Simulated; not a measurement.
# A SiC(100) slab cut from the F-43m phase: a line through an energy map, part 2 of 4

One line of a two-coordinate grid on a SiC(100) slab cut from the F-43m phase (18 atoms in the cell): height of C13 above its place in the flat dimer is varied, at height of C14 above its place in the flat dimer = 0.278 Å.

DFT PBEsol, scalar-relativistic, plane waves, PAW.

## Step 5: Grid point (−0.146 Å, 0.278 Å)

The COD entry's cell or inner coordinates are ideal or old and differ from later refinements, so a difference from it is no clean test against experiment.

File input.yaml:

```yaml
crystal:
  lattice:
    - [6.1612406585, 0.0, 0.0]
    - [0.0, 3.0806203293, 0.0]
    - [0.0, 0.0, 20.0373883794]
  atoms:
    - { symbol: C, position: [0.5, 0.5, 0.2321862369] }
    - { symbol: C, position: [0.0, 0.5, 0.2321862369] }
    - { symbol: Si, position: [0.25, 0.5, 0.2865428098] }
    - { symbol: Si, position: [0.75, 0.5, 0.2865428098] }
    - { symbol: C, position: [0.75, 0.0, 0.3408993827] }
    - { symbol: C, position: [0.25, 0.0, 0.3408993827] }
    - { symbol: Si, position: [0.5014435691, 0.0, 0.3914718123] }
    - { symbol: Si, position: [-0.003325569, 0.0, 0.399640142] }
    - { symbol: C, position: [-0.0060123087, 0.5, 0.4599072522] }
    - { symbol: C, position: [0.5045672846, 0.5, 0.4410703066] }
    - { symbol: Si, position: [0.7175835644, 0.5, 0.5098348878] }
    - { symbol: Si, position: [0.2714713899, 0.5, 0.5021408363] }
    - { symbol: C, position: [0.3884848442, 0.0, 0.5395091369] }
    - { symbol: C, position: [0.6093779371, 0.0, 0.5606695792] }
    - { symbol: H, position: [0.5, 0.2248963861, 0.1983620084] }
    - { symbol: H, position: [0.5, 0.7751036139, 0.1983620084] }
    - { symbol: H, position: [0.0, 0.7747262802, 0.1982371399] }
    - { symbol: H, position: [0.0, 0.2252737198, 0.1982371399] }
basis:
  ecutwfc: 420
kpoints:
  mp_grid: { grid: [4, 8, 1] }
hamiltonian:
  xc: pbesol
scf:
  occupations: { method: gaussian, width: 0.05 }
output:
  forces: true
  eigenvalues: true
relax:
  adjacent_minimum: "off"
  f_tol: 0.03
  max_steps: 30
  constraints:
    - { sites: [0, 1, 2, 3, 4, 5, 14, 15, 16, 17] }
    - { sites: [12, 13], fix: z }
efield:
  axis: 3
  dipole_correction: true
  ramp_width: 0.04
```

On the command line:

```bash
> dft run input.yaml --threads 4 --pin off --max-ram 12288MiB --backend cpu --events-out ev --progress --plain --runs-dir out
```

Output:

```text
[... 93 lines left out ...]
SCF 6 converged in 6 iterations: F = -5763.556872 eV  dr2 = 6.59e-8
relax step   6: F+E_penalty+E_count = -5763.55687233 eV  Δ(F+E_penalty+E_count) = -4.449e-5 eV  max|allowed force component| = 6.991e-3 eV/Å  Δτ_max = 0.0021 Å  (6 SCF iters, accepted)
SCF converged after 6 iterations
Free energy (F): -5763.556872 eV
Harris-Foulkes:  -5763.556872 eV  (|F-HF|=2.65e-8)
Internal energy: -5763.554387 eV  (E = F + TS)
E sigma→0 (E₀):  -5763.555629 eV
Entropy (-TS):   -0.002486 eV (-0.138 meV/atom)
Fermi energy:    1.537661 eV
Dipole field:    D = -0.079897 V/Å  (p = -0.167925 e·Å, saw-weighted, corrected)
Work function:   Φ+ = 4.7855 eV   Φ− = 3.1848 eV
Levels:          The Fermi level and band energies are counted from a zero that moves with the ramp; work functions are not
--- Per-component energies (eV) ---
  E_band       = -339.159158
  E_kinetic    = 1040.239070
  E_local      = -21301.312999  (includes V_loc(G=0)·N_el)
  E_nonlocal   = 374.785866
  E_hartree    = 10216.333264
  E_xc         = -754.779501
  E_vxc        = -814.418515  (∫ρ·V_xc dr)
  E_paw        = -3758.316615  (= ΣΔE_a)
  E_vpaw       = -71.368200  (= ΣTr[D̂ρ^β])
  E_aug_tail   = -0.005216  (compensation charges beyond the density's cutoff)
  E_efield     = 0.006708  (sawtooth field / dipole correction)
  E_vefield    = 0.260682  (∫n·V_field dr)
  E_ewald      = 8419.136868
  E_core_change = 0.358168  (= ΣΔE_core)
  E_smearing   = -0.002486  (= −TS)
  E_closure    = 0.000000  (closes the sum)
  Σ components = -5763.556872   (vs F -5763.556872, Δ=0.00e0)
--- Forces (eV/Å), atoms counted from 1 ---
  atom   1  C      0.00328504     0.00000000     0.72135251
  atom   2  C     -0.00124170     0.00000000     0.52931516
  atom   3  Si    -0.46669296     0.00000000    -0.46540694
  atom   4  Si     0.46447925     0.00000000    -0.51165772
  atom   5  C      0.88122694     0.00000000    -0.20194384
  atom   6  C     -0.87788446     0.00000000     0.39975869
  atom   7  Si     0.00089177     0.00000000    -0.00051523
  atom   8  Si     0.00049772     0.00000000    -0.00557097
  atom   9  C     -0.00036289     0.00000000     0.00699061
  atom  10  C     -0.00455128     0.00000000     0.00686523
  atom  11  Si     0.00108143     0.00000000    -0.00502452
  atom  12  Si    -0.00645756     0.00000000    -0.00256096
  atom  13  C      0.00292261     0.00000000     2.19314586
  atom  14  C     -0.00001435     0.00000000    -2.66045929
  atom  15  H     -0.00101852    -0.00046188    -0.00202790
  atom  16  H     -0.00101852     0.00046188    -0.00202790
  atom  17  H      0.00232496    -0.00009658    -0.00003935
  atom  18  H      0.00232496     0.00009658    -0.00003935
  max |Σ_I F_I| component: 2.08e-4 eV/Å
--- Band table (eV; the first three rows and the last of 15) ---
  k-point 0: bands = ["-15.2602", "-14.2923", "-12.9312", "-12.0478", "-11.7539", "-11.7079", "-11.0218", "-9.8332", "-7.4712", "-7.0014", "-6.7948", "-5.2537", "-5.0354", "-4.5594", "-3.3224", "-3.2714", "-2.8758", "-2.4883", "-2.3745", "-2.1204", "-1.9881", "-1.6931", "-1.3470", "-1.1133", "-0.7727", "-0.6374", "-0.2979", "-0.2463", "0.0190", "1.4111", "2.0990", "2.6131", "4.0215", "4.2375", "4.7316", "5.0249", "5.4671", "5.5726", "5.8196", "6.1280", "6.1877", "6.3528", "6.6914", "6.8211", "7.0749", "7.3665", "7.6399", "7.6827"]
[... 3 lines left out ...]
--- Relaxed structure (6 steps of the walk, 6 accepted, 0 SCFs on fresh bases) ---
  F+E_penalty+E_count = -5763.55687233 eV   max|allowed force component| = 6.991e-3 eV/Å
  atoms:
    - { symbol: C, position: [0.5, 0.49999999999999994, 0.23218623689999998] }
    - { symbol: C, position: [0.0, 0.49999999999999994, 0.23218623689999998] }
    - { symbol: Si, position: [0.25, 0.49999999999999994, 0.28654280979999996] }
    - { symbol: Si, position: [0.75, 0.49999999999999994, 0.28654280979999996] }
    - { symbol: C, position: [0.75, 0.0, 0.3408993826999999] }
    - { symbol: C, position: [0.25, 0.0, 0.3408993826999999] }
    - { symbol: Si, position: [0.5020977303309365, 0.0, 0.3922319567584262] }
    - { symbol: Si, position: [-0.00493560969446559, 0.0, 0.4004739180048956] }
    - { symbol: C, position: [-0.008656444012614298, 0.49999999999999994, 0.46119184014525283] }
    - { symbol: C, position: [0.5064512571704052, 0.49999999999999994, 0.442577020340586] }
    - { symbol: Si, position: [0.7137464692380188, 0.49999999999999994, 0.5138552549003961] }
    - { symbol: Si, position: [0.26969175095467823, 0.49999999999999994, 0.5023481676613271] }
    - { symbol: C, position: [0.38895694922782137, 0.0, 0.5395091368999999] }
    - { symbol: C, position: [0.6058958068715747, 0.0, 0.5606695792] }
    - { symbol: H, position: [0.5, 0.2248963861, 0.19836200839999998] }
    - { symbol: H, position: [0.5, 0.7751036139, 0.19836200839999998] }
    - { symbol: H, position: [0.0, 0.7747262801999999, 0.19823713989999997] }
    - { symbol: H, position: [0.0, 0.22527371979999997, 0.19823713989999997] }
```

Wall time 40 s (4 threads of Arm Neoverse V2, shared host); peak memory 0.84 GiB.

Over 6 steps the energy fell by 0.044 eV, and no atom moved more than 0.08 Å.

This gives work function 4.79 eV (top face), 3.18 eV (bottom face); dipole along +c -0.168 e·Å per cell.

## Step 6: Point (0.000 Å, 0.278 Å)

input.yaml: that of step 5 with these lines changed.

```diff
@@ -12,10 +12,10 @@
     - { symbol: C, position: [0.25, 0.0, 0.3408993827] }
-    - { symbol: Si, position: [0.5014435691, 0.0, 0.3914718123] }
-    - { symbol: Si, position: [-0.003325569, 0.0, 0.399640142] }
-    - { symbol: C, position: [-0.0060123087, 0.5, 0.4599072522] }
-    - { symbol: C, position: [0.5045672846, 0.5, 0.4410703066] }
-    - { symbol: Si, position: [0.7175835644, 0.5, 0.5098348878] }
-    - { symbol: Si, position: [0.2714713899, 0.5, 0.5021408363] }
-    - { symbol: C, position: [0.3884848442, 0.0, 0.5395091369] }
-    - { symbol: C, position: [0.6093779371, 0.0, 0.5606695792] }
+    - { symbol: Si, position: [0.5007071239, 0.0, 0.3924315436] }
+    - { symbol: Si, position: [-0.0015978944, 0.0, 0.4004021098] }
+    - { symbol: C, position: [-0.0026932613, 0.5, 0.4612879385] }
+    - { symbol: C, position: [0.5023052535, 0.5, 0.4428727641] }
+    - { symbol: Si, position: [0.7204880856, 0.5, 0.5099728736] }
+    - { symbol: Si, position: [0.2746911878, 0.5, 0.5061932361] }
+    - { symbol: C, position: [0.3879024027, 0.0, 0.5467955156] }
+    - { symbol: C, position: [0.6115035181, 0.0, 0.5606695792] }
     - { symbol: H, position: [0.5, 0.2248963861, 0.1983620084] }
```

On the command line:

```bash
> dft run input.yaml --threads 4 --pin off --max-ram 12288MiB --backend cpu --events-out ev --progress --plain --runs-dir out
```

Output:

```text
[... 81 lines left out ...]
SCF 5 converged in 6 iterations: F = -5763.795140 eV  dr2 = 4.05e-8
relax step   5: F+E_penalty+E_count = -5763.79514013 eV  Δ(F+E_penalty+E_count) = -6.729e-5 eV  max|allowed force component| = 1.680e-2 eV/Å  Δτ_max = 0.0026 Å  (6 SCF iters, accepted)
SCF converged after 6 iterations
Free energy (F): -5763.795140 eV
Harris-Foulkes:  -5763.795140 eV  (|F-HF|=2.49e-8)
Internal energy: -5763.793221 eV  (E = F + TS)
E sigma→0 (E₀):  -5763.794181 eV
Entropy (-TS):   -0.001919 eV (-0.107 meV/atom)
Fermi energy:    1.567693 eV
Dipole field:    D = -0.079782 V/Å  (p = -0.167684 e·Å, saw-weighted, corrected)
Work function:   Φ+ = 4.7644 eV   Φ− = 3.1660 eV
Levels:          The Fermi level and band energies are counted from a zero that moves with the ramp; work functions are not
--- Per-component energies (eV) ---
  E_band       = -339.089766
  E_kinetic    = 1037.628826
  E_local      = -21083.792542  (includes V_loc(G=0)·N_el)
  E_nonlocal   = 374.051146
  E_hartree    = 10108.542983
  E_xc         = -753.868743
  E_vxc        = -813.255365  (∫ρ·V_xc dr)
  E_paw        = -3758.101240  (= ΣΔE_a)
  E_vpaw       = -71.161687  (= ΣTr[D̂ρ^β])
  E_aug_tail   = -0.005216  (compensation charges beyond the density's cutoff)
  E_efield     = 0.006689  (sawtooth field / dipole correction)
  E_vefield    = 0.346115  (∫n·V_field dr)
  E_ewald      = 8311.386708
  E_core_change = 0.358168  (= ΣΔE_core)
  E_smearing   = -0.001919  (= −TS)
  E_closure    = -0.000000  (closes the sum)
  Σ components = -5763.795140   (vs F -5763.795140, Δ=0.00e0)
--- Forces (eV/Å), atoms counted from 1 ---
  atom   1  C      0.00222306     0.00000000     0.72238999
  atom   2  C     -0.00130352     0.00000000     0.54016102
  atom   3  Si    -0.44136520     0.00000000    -0.44951711
  atom   4  Si     0.43986244     0.00000000    -0.47825501
  atom   5  C      0.78143946     0.00000000     0.12845731
  atom   6  C     -0.78199004     0.00000000     0.48152743
  atom   7  Si    -0.00027354     0.00000000     0.00874085
  atom   8  Si    -0.00440031     0.00000000     0.01679771
  atom   9  C     -0.00348564     0.00000000    -0.00378510
  atom  10  C     -0.00009525     0.00000000     0.00516173
  atom  11  Si     0.00240765     0.00000000    -0.00428219
  atom  12  Si     0.00436614     0.00000000     0.00302013
  atom  13  C     -0.00636365     0.00000000     1.06250241
  atom  14  C      0.00664406     0.00000000    -2.02850803
  atom  15  H     -0.00026272    -0.00264897    -0.00346676
  atom  16  H     -0.00026272     0.00264897    -0.00346676
  atom  17  H      0.00137306     0.00058115     0.00122711
  atom  18  H      0.00137306    -0.00058115     0.00122711
  max |Σ_I F_I| component: 1.14e-4 eV/Å
--- Band table (eV; the first three rows and the last of 15) ---
  k-point 0: bands = ["-15.1959", "-14.2703", "-12.9322", "-12.0333", "-11.7168", "-11.6794", "-11.0546", "-9.7941", "-7.4604", "-7.0664", "-6.7964", "-5.3228", "-5.0819", "-4.6025", "-3.2850", "-3.1930", "-2.8519", "-2.4997", "-2.4043", "-2.1096", "-1.9930", "-1.6669", "-1.3572", "-1.1646", "-0.7460", "-0.5985", "-0.3383", "-0.3211", "0.0290", "1.5366", "2.2175", "2.5560", "4.0279", "4.2471", "4.7501", "4.9799", "5.4354", "5.5758", "5.8432", "6.1107", "6.1941", "6.3542", "6.5884", "6.8037", "7.0640", "7.3390", "7.6361", "7.6789"]
[... 3 lines left out ...]
--- Relaxed structure (5 steps of the walk, 5 accepted, 0 SCFs on fresh bases) ---
  F+E_penalty+E_count = -5763.79514013 eV   max|allowed force component| = 1.680e-2 eV/Å
  atoms:
    - { symbol: C, position: [0.5, 0.49999999999999994, 0.23218623689999998] }
    - { symbol: C, position: [0.0, 0.49999999999999994, 0.23218623689999998] }
    - { symbol: Si, position: [0.25, 0.49999999999999994, 0.28654280979999996] }
    - { symbol: Si, position: [0.75, 0.49999999999999994, 0.28654280979999996] }
    - { symbol: C, position: [0.75, 0.0, 0.3408993826999999] }
    - { symbol: C, position: [0.25, 0.0, 0.3408993826999999] }
    - { symbol: Si, position: [0.5013318036758849, 0.0, 0.3931163916493804] }
    - { symbol: Si, position: [-0.003118587115996197, 0.0, 0.4009194754687976] }
    - { symbol: C, position: [-0.0057329843925897, 0.49999999999999994, 0.46219240582632976] }
    - { symbol: C, position: [0.5036562563502889, 0.49999999999999994, 0.4441306299228218] }
    - { symbol: Si, position: [0.7171515861661045, 0.49999999999999994, 0.5128783537775732] }
    - { symbol: Si, position: [0.27179946774935465, 0.49999999999999994, 0.505576320041361] }
    - { symbol: C, position: [0.3873584116284429, 0.0, 0.5467955155999998] }
    - { symbol: C, position: [0.607579096067105, 0.0, 0.5606695792] }
    - { symbol: H, position: [0.5, 0.2248963861, 0.19836200839999998] }
    - { symbol: H, position: [0.5, 0.7751036139, 0.19836200839999998] }
    - { symbol: H, position: [0.0, 0.7747262801999999, 0.19823713989999997] }
    - { symbol: H, position: [0.0, 0.22527371979999997, 0.19823713989999997] }
```

Run time: 33 s. Hardware: 4 threads of Arm Neoverse V2, shared host; peak memory 0.83 GiB.

The relaxation lowered the energy by 0.033 eV over 5 steps; the largest move was 0.06 Å.

From the log: work function 4.76 eV (top face), 3.17 eV (bottom face); dipole along +c -0.168 e·Å per cell.

(Continued in part 3 of 4.)
